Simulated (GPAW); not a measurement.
# ScSi2 (P6/mmm) in GPAW: settings compared

Aim: see how the results for ScSi2 move with the level of theory and the settings. Levels: PBE, PBEsol+D4, r2SCAN+D4. Tasks: single point, relaxation of cell and atoms.

Program: GPAW 26.7.0. These are calculated values, not measurements. Logs are shortened: lines on timing, memory, paths and dates and some standing lists are left out, and cuts for length are marked. The log counts tension as positive stress, the text compression.

### 1 The structure

The structure is hexagonal, space group P6/mmm (No. 191). Conventional cell: a = 3.660 Å, b = 3.660 Å, c = 3.870 Å, α = 90.00°, β = 90.00°, γ = 120.00°. Sc (site symmetry 6/mmm) is surrounded by 12 Si at 2.87 Å. Si (site symmetry -6m2) has 3 Si at 2.11 Å as nearest neighbours.

### 2 Single point, PBE

The input, run.py:

```python
from ase.dft.bandgap import bandgap
from ase.io import read, write
from ase.units import GPa
from gpaw import GPAW, PW

atoms = read('ScSi2.xyz')

calc = GPAW(mode=PW(600),
            xc='PBE',
            kpts={'size': (8, 8, 7), 'gamma': True},
            occupations={'name': 'methfessel-paxton', 'order': 0, 'width': 0.02},
            nbands=21,
            convergence={'density': 1e-05, 'energy': 1e-05},
            maxiter=150,
            txt='gpaw.txt')
atoms.calc = calc
energy = atoms.get_potential_energy()
forces = atoms.get_forces()
stress = atoms.get_stress()
calc.write('gs.gpw')
write('result.traj', atoms)
print(f'Energy: {energy:.6f} eV')
print('Forces (eV/A):')
print(forces.round(4))
print('Stress (GPa):', (stress / GPa).round(3))
print('Fermi level:', round(calc.get_fermi_level(), 4), 'eV')
print(f'Gap: {bandgap(calc)[0]:.4f} eV, direct: {bandgap(calc, direct=True)[0]:.4f} eV')
```

The input, ScSi2.xyz:

```xyz
3
Lattice="3.6600000000 0.0000000000 0.0000000000 -1.8300000000 3.1696529779 0.0000000000 0.0000000000 0.0000000000 3.8700000000" Properties=species:S:1:pos:R:3 pbc="T T T"
Sc     0.0000000000      0.0000000000      0.0000000000
Si     1.8300000002      1.0565509925      1.9350000000
Si    -0.0000000002      2.1131019854      1.9350000000
```

Potentials or basis: GPAW PAW data sets (gpaw-data 1.2.1), pw.

Command:

```sh
> OMP_NUM_THREADS=1 python run.py
```

gpaw.txt:

```text
__  _  _
 | _ |_)|_||  |
 |__||  | ||/\| - 26.7.0

Input parameters:
  mode=PW(ecut=600.0),
  convergence={'density': 1e-05, 'energy': 1e-05},
  kpts=MonkhorstPack(size=(8, 8, 7), gamma=True),
  maxiter=150,
  nbands=21,
  occupations=Occupations(name='methfessel-paxton', order=0, width=0.02),
  xc=XC(name='PBE')

Diagonalizing LCAO Hamiltonian
Converting LCAO to pw mode

        Si  Si

       Sc

Atoms  # Å, Bohr magnetons
|   | symbol |         x |        y |        z |    initial magnetic moments |
|---|--------|-----------|----------|----------|-----------------------------|
| 0 |     Sc |  0.000000 | 0.000000 | 0.000000 | ( 0.0000,  0.0000,  0.0000) |
| 1 |     Si |  1.830000 | 1.056551 | 1.935000 | ( 0.0000,  0.0000,  0.0000) |
| 2 |     Si | -0.000000 | 2.113102 | 1.935000 | ( 0.0000,  0.0000,  0.0000) |

Unit cell  # Å
| periodic |         x |        y |        z |  lengths |     angles |
|----------|-----------|----------|----------|----------|------------|
|      yes |  3.660000 | 0.000000 | 0.000000 | 3.660000 |  90.000000 |
|      yes | -1.830000 | 3.169653 | 0.000000 | 3.660000 |  90.000000 |
|      yes |  0.000000 | 0.000000 | 3.870000 | 3.870000 | 120.000000 |

Number of symmetries: 24
Symmetry operations  # r_c * U_cc + t_c -> r_c
|    | kind |            matrix            |
|----|------|------------------------------|
|  0 |  σ   |  1, 1, 0,  0,-1, 0,  0, 0, 1 |
|  1 |  C2  |  1, 1, 0,  0,-1, 0,  0, 0,-1 |
|  2 |  C6  |  1, 1, 0, -1, 0, 0,  0, 0, 1 |
|  3 |  S6  |  1, 1, 0, -1, 0, 0,  0, 0,-1 |
|  4 |  E   |  1, 0, 0,  0, 1, 0,  0, 0, 1 |
|  5 |  σ   |  1, 0, 0,  0, 1, 0,  0, 0,-1 |
|  6 |  σ   |  1, 0, 0, -1,-1, 0,  0, 0, 1 |
|  7 |  C2  |  1, 0, 0, -1,-1, 0,  0, 0,-1 |
|  8 |  σ   |  0, 1, 0,  1, 0, 0,  0, 0, 1 |
|  9 |  C2  |  0, 1, 0,  1, 0, 0,  0, 0,-1 |
| 10 |  C3  |  0, 1, 0, -1,-1, 0,  0, 0, 1 |
| 11 |  S3  |  0, 1, 0, -1,-1, 0,  0, 0,-1 |
| 12 |  C6  |  0,-1, 0,  1, 1, 0,  0, 0, 1 |
| 13 |  S6  |  0,-1, 0,  1, 1, 0,  0, 0,-1 |
| 14 |  σ   |  0,-1, 0, -1, 0, 0,  0, 0, 1 |
| 15 |  C2  |  0,-1, 0, -1, 0, 0,  0, 0,-1 |
| 16 |  σ   | -1, 0, 0,  1, 1, 0,  0, 0, 1 |
| 17 |  C2  | -1, 0, 0,  1, 1, 0,  0, 0,-1 |
| 18 |  C2  | -1, 0, 0,  0,-1, 0,  0, 0, 1 |
| 19 |  i   | -1, 0, 0,  0,-1, 0,  0, 0,-1 |
| 20 |  C3  | -1,-1, 0,  1, 0, 0,  0, 0, 1 |
| 21 |  S3  | -1,-1, 0,  1, 0, 0,  0, 0,-1 |
| 22 |  σ   | -1,-1, 0,  0, 1, 0,  0, 0, 1 |
| 23 |  C2  | -1,-1, 0,  0, 1, 0,  0, 0,-1 |

BZ-sampling:
  Number of BZ points: 448
  Number of IBZ points: 40

  Monkhorst-Pack size: [8, 8, 7]
  Monkhorst-Pack shift: [0.0625, 0.0625, 0.0]

K-points  # in reciprocal-cell coordinates
|     |                                coordinates |     weight |
|-----|--------------------------------------------|------------|
|   0 | (  0.00000000,   0.00000000,   0.00000000) | 0.00223214 |
|   1 | (  0.00000000,   0.00000000,   0.14285714) | 0.00446429 |
|   2 | (  0.00000000,   0.00000000,   0.28571429) | 0.00446429 |
|   3 | (  0.00000000,   0.00000000,   0.42857143) | 0.00446429 |
|   4 | (  0.12500000,   0.00000000,   0.00000000) | 0.01339286 |
|   5 | (  0.12500000,   0.00000000,   0.14285714) | 0.02678571 |
|   6 | (  0.12500000,   0.00000000,   0.28571429) | 0.02678571 |
|   7 | (  0.12500000,   0.00000000,   0.42857143) | 0.02678571 |
|   8 | (  0.25000000,  -0.12500000,   0.00000000) | 0.01339286 |
|   9 | (  0.25000000,  -0.12500000,   0.14285714) | 0.02678571 |
| ... |                                            |            |
|  39 | (  0.50000000,   0.50000000,   0.42857143) | 0.01339286 |

Plane wave coefficients: 1533
Cutoff: 600.0 eV

Spin-components: 1 (collinear spins)
Bands:           21
Projectors:      16
Spin-degeneracy: 2
Datatype:        complex128

Parallelization:
  kpt:    1
  domain: 1
  band:   1

Density:
  Valence electrons: 19.0
  Components: 1
  Grid points: [21 21 24]
  Charge: 0.0  # |e|

Potential:
  Grid points: [21 21 24]

species:
  Sc:
    name:    Scandium
    Z:       21.0
    valence: 11
    core:    10
    charge:  0.0  # [|e|]
    compensation charges:
      type: gauss
      rc: 0.39  # [Å]
      lmax: 2
    cutoffs:
      filter: 2.14  # [Å]
      core: 1.08  # [Å]
    projectors
    | kind |    occ | energy [eV] | rcut [Å] |
    |------|--------|-------------|----------|
    |   3s |  2.000 |     -55.031 |    1.228 |
    |   4s |  2.000 |      -4.183 |    1.228 |
    |   3p |  6.000 |     -33.625 |    1.281 |
    |   4p |  0.000 |      -1.467 |    1.281 |
    |   3d |  1.000 |      -3.233 |    1.196 |
    |    d |        |      23.979 |    1.196 |

    Using partial waves for Sc as LCAO basis

  Si:
    name:    Silicon
    Z:       14.0
    valence: 4
    core:    10
    charge:  0.0  # [|e|]
    compensation charges:
      type: gauss
      rc: 0.33  # [Å]
      lmax: 2
    cutoffs:
      filter: 1.86  # [Å]
      core: 2.06  # [Å]
    projectors
    | kind |    occ | energy [eV] | rcut [Å] |
    |------|--------|-------------|----------|
    |   3s |  2.000 |     -10.812 |    1.058 |
    |   3p |  2.000 |      -4.081 |    1.058 |
    |    s |        |      16.399 |    1.058 |
    |    p |        |      23.130 |    1.058 |
    |    d |        |       0.000 |    1.058 |

    Using partial waves for Si as LCAO basis

Reference energy: -36561.571621  # eV

eigensolver:
  PPCG
  Converge bands: occupied
  niter=2

density mixing:
  MSR1-Mixer
  Pratt-step length: 0.05
  Maximum mixing coefficient: 0.75
  Old densities: 10
  SVD Regularization: 0.005
  Good broyden scale: 1.0
  Trust region scale: 1.0
  Backstep threshold: 4.0
  History deletion threshold: 6.0
  Fourier metric: weight=20.0, sigma=0.015

occupation numbers:
  Methfessel-Paxton:
    width: 0.0200  # eV
    order: 0

poisson solver:
  ecut: 4800.0  # eV

xc functional:
  name: PBE with 2 nearest neighbor stencil

convergence criteria:
- Maximum integral of absolute [dens]ity change: 1e-05 electrons / valence electron
- Maximum [total energy] change in last 3 cyles: 1e-05 eV / valence electron
- Maximum integral of absolute [eigenst]ate change: 4e-08 eV^2 / valence electron
maximum number of iterations: 150

SCF iterations
|iter     | |      energy | eigst |  dens |
|---------|-|-------------|-------|-------|
|iter:   1| |  -15.897214 | +0.85 |       |
|iter:   2| |  -15.839634 | -1.19 | -1.17 |
|iter:   3| |  -15.684011 | -1.53 | -1.22 |
|iter:   4| |  -15.691677 | -2.71 | -1.66 |
|iter:   5| |  -15.697274 | -3.24 | -1.94 |
|iter:   6| |  -15.697258 | -4.86 | -2.94 |
|iter:   7| |  -15.697256c| -5.60 | -3.42 |
|iter:   8| |  -15.697256c| -7.31 | -4.12 |
|iter:   9| |  -15.697256c| -8.82c| -4.88 |
|iter:  10| |  -15.697256c| -9.21c| -5.55c|

Converged in 10 steps
Energy contributions relative to reference atoms: (reference = -36561.571621)

Energy contributions:
  Kinetic:          39.737416
  Coulomb:         -29.540278
  Zero:              0.088307
  External:          0.000000
  Xc:              -25.982629
  Entropy:          -0.000143
  Spinorbit:         0.000000
  ----------------------------
  Free energy:     -15.697328
  Extrapolated:    -15.697256

dipole moment: (-4.880777, -8.453754, -10.321643)  # |e|*Ang

Fermi level: 9.866
Eigenvalues  # (at kpt = [0.000, 0.000, 0.000])
| band index |      eig [eV] | occ [0-2] |
|------------|---------------|-----------|
|          0 |       -39.748 |     2.000 |
|          1 |       -18.457 |     2.000 |
|          2 |       -18.376 |     2.000 |
|          3 |       -18.376 |     2.000 |
|          4 |        -4.022 |     2.000 |
|          5 |         6.274 |     2.000 |
|          6 |         6.390 |     2.000 |
|          7 |         6.390 |     2.000 |
|          8 |         7.780 |     2.000 |
|          9 |        10.906 |     0.000 |
|         10 |        10.906 |     0.000 |
|         11 |        11.026 |     0.000 |
|         12 |        11.506 |     0.000 |
|         13 |        11.506 |     0.000 |
|         14 |        12.530 |     0.000 |
|         15 |        12.530 |     0.000 |
|         16 |        13.905 |     0.000 |
|        ... |               |           |
|         20 |        26.193 |     0.000 |

No gap
No difference between direct/indirect transitions

Forces  # eV/Ang
|        x |        y |       z |
|----------|----------|---------|
|  0.00000 |  0.00000 | 0.00000 |  # Sc   0
|  0.00000 | -0.00000 | 0.00000 |  # Si   1
| -0.00000 |  0.00000 | 0.00000 |  # Si   2

Stress tensor  # eV/Ang^3
|         x |         y |         z |
|-----------|-----------|-----------|
| -0.236741 |  0.000000 |  0.000000 |
|  0.000000 | -0.236741 |  0.000000 |
|  0.000000 |  0.000000 | -0.005147 |

# Writing to gs.gpw (mode='')
```

It took 26 s on 1 thread of Arm Neoverse V1, shared host; peak memory 0.17 GiB.

What came out:

```yaml
Free_energy: -15.6973 eV
Pressure: 25.6 GPa
Band_gap_on_the_k_mesh: none (metal or under the smearing width)
```

Stress tensor (GPa, compression positive):
```
37.93  0.00  0.00
 0.00 37.93  0.00
 0.00  0.00  0.82
```

Caveat: so large a pressure means that the cell lies far from this level's equilibrium, or that cutoff or potentials fall short.

### 3 Single point, PBE

run.py: that of step 2 with these lines changed.

```diff
@@ -1,3 +1,4 @@
+from ase import Atoms
 from ase.dft.bandgap import bandgap
-from ase.io import read, write
+from ase.io import write
 from ase.units import GPa
@@ -5,3 +6,10 @@
 
-atoms = read('ScSi2.xyz')
+atoms = Atoms(['Sc', 'Si', 'Si'],
+              cell=[[3.66, 0.0, 0.0],
+                    [-1.83, 3.1696529779, 0.0],
+                    [0.0, 0.0, 3.87]],
+              scaled_positions=[[0.0, 0.0, 0.0],
+                                [0.6666666667, 0.3333333333, 0.5],
+                                [0.3333333333, 0.6666666667, 0.5]],
+              pbc=True)
 
@@ -10,3 +18,3 @@
             kpts={'size': (8, 8, 7), 'gamma': True},
-            occupations={'name': 'methfessel-paxton', 'order': 0, 'width': 0.02},
+            occupations={'name': 'methfessel-paxton', 'order': 0, 'width': 0.1},
             nbands=21,
```

Potentials or basis: GPAW PAW data sets (gpaw-data 1.2.1), pw.

Command:

```sh
> OMP_NUM_THREADS=1 python run.py
```

Run time: 25 s. Hardware: 1 thread of Arm Neoverse V1, shared host; peak memory 0.17 GiB.

It converged, with:

```yaml
Free_energy: -15.7006 eV
Pressure: 25.5 GPa
Band_gap_on_the_k_mesh: none (metal or under the smearing width)
```

Stress tensor (GPa, compression positive):
```
37.86  0.00  0.00
 0.00 37.86  0.00
 0.00  0.00  0.82
```

Levels at points of the mesh, in eV from the Fermi level:
| k point | band 6 | band 7 | band 8 | band 9 | band 10 | band 11 | band 12 | band 13 |
| --- | --- | --- | --- | --- | --- | --- | --- | --- |
| (0.00, 0.00, 0.00) | -3.59 | -3.48 | -3.48 | -2.08 | 1.04 | 1.04 | 1.16 | 1.64 |
| (0.50, 0.50, 0.00) | -9.82 | -4.54 | -3.23 | -2.77 | 0.46 | 0.77 | 2.26 | 2.46 |

Caveat: so large a pressure means that the cell lies far from this level's equilibrium, or that cutoff or potentials fall short.

### 4 Relaxation of cell and atoms, PBEsol+D4

The input, run.py:

```python
from ase.calculators.mixing import SumCalculator
from ase.filters import FrechetCellFilter
from ase.io import read, write
from ase.optimize import BFGS
from dftd4.ase import DFTD4
from gpaw import GPAW, PW, setup_paths

setup_paths.insert(0, '.')

atoms = read('POSCAR')

calc = GPAW(mode=PW(600),
            xc='PBEsol',
            kpts={'size': (8, 8, 7), 'gamma': True},
            occupations={'name': 'methfessel-paxton', 'order': 0, 'width': 0.05},
            nbands=21,
            convergence={'density': 1e-05, 'forces': 0.0001},
            maxiter=150,
            txt='gpaw.txt')
atoms.calc = SumCalculator([calc, DFTD4(method='pbesol')])
opt = BFGS(FrechetCellFilter(atoms), trajectory='relax.traj', logfile='-')
done = opt.run(fmax=0.02, steps=100)
calc.write('gs.gpw')
write('result.traj', atoms)
print('Converged:', done)
print('Cell:', atoms.cell.cellpar().round(4))
print('Volume:', round(atoms.get_volume(), 4))
print(atoms.get_scaled_positions().round(5))
```

The input, POSCAR:

```
ScSi2
1.0
    3.6600000000      0.0000000000      0.0000000000
   -1.8300000000      3.1696529779      0.0000000000
    0.0000000000      0.0000000000      3.8700000000
Sc Si
1 2
Direct
    0.0000000000      0.0000000000      0.0000000000
    0.6666666667      0.3333333333      0.5000000000
    0.3333333333      0.6666666667      0.5000000000
```

Potentials or basis: PAW data sets generated in the run's folder for this functional, pw.

Command:

```sh
> gpaw-setup -f PBEsol Sc Si
> OMP_NUM_THREADS=1 python run.py
```

Run time: 8.7 min. Hardware: 1 thread of Arm Neoverse V1, shared host; peak memory 0.46 GiB.

The run converged. Its results:

| Item | Value |
| --- | --- |
| Free energy | -18.5466 eV |
| Relaxed volume | 16.09 Å³/atom |
| Relaxed cell | a = 3.989 Å, b = 3.989 Å, c = 3.502 Å, α = 90.00°, β = 90.00°, γ = 120.00° |
| Space group after relaxing (to 0.05 Å) | P6/mmm (No. 191) |
| Energy gained by relaxing | 240.2 meV/atom |
| Ionic steps | 11 |
| Pressure after relaxing | 0.0 GPa |
| Band gap on the k mesh | none (metal or under the smearing width) |
| Dispersion energy per atom | -0.237 eV |

The path:
| step | energy change (eV) | largest force (eV/Å) | pressure (GPa) | volume (Å³) |
| --- | --- | --- | --- | --- |
| 1 | 0.0000 | 0.0000 | 19.59 | 44.90 |
| 2 | -0.2277 | 0.0000 | 13.68 | 46.08 |
| 3 | -0.5880 | 0.0000 | -0.31 | 49.86 |
| 4 | -0.6175 | 0.0000 | -2.69 | 50.65 |
| 5 | -0.6381 | 0.0000 | -3.83 | 51.00 |
| 6 | -0.6633 | 0.0000 | -4.03 | 50.86 |
| 7 | -0.6926 | 0.0000 | -3.11 | 49.71 |
| 8 | -0.7107 | 0.0000 | -2.49 | 49.42 |
| 9 | -0.7180 | 0.0000 | -0.30 | 48.53 |
| 10 | -0.7205 | 0.0000 | -0.12 | 48.32 |
| 11 | -0.7205 | 0.0000 | 0.00 | 48.26 |

Final structure:
```
Sc Si
1.0
     3.98905    0.00000    0.00000
    -1.99453    3.45462    0.00000
     0.00000    0.00000    3.50176
Sc Si
1 2
Cartesian
  0.0000 0.0000 0.0000
  1.9945 1.1515 1.7509
  0.0000 2.3031 1.7509
```

Levels at points of the mesh, in eV from the Fermi level:
```tsv
k point	band 7	band 8	band 9	band 10	band 11	band 12
(0.00, 0.00, 0.00)	-3.87	-1.35	-1.28	-1.24	0.55	0.55
(0.50, 0.00, 0.00)	-4.46	-2.95	-1.50	1.32	1.62	1.90
(0.50, 0.50, 0.00)	-4.46	-2.95	-1.50	1.32	1.62	1.90
```

Caveat: the real-space grid changes only in steps as the cell moves; pairwise dispersion overbinds metals, which lowers pressure and volume.

(Continued in part 2 of 2.)
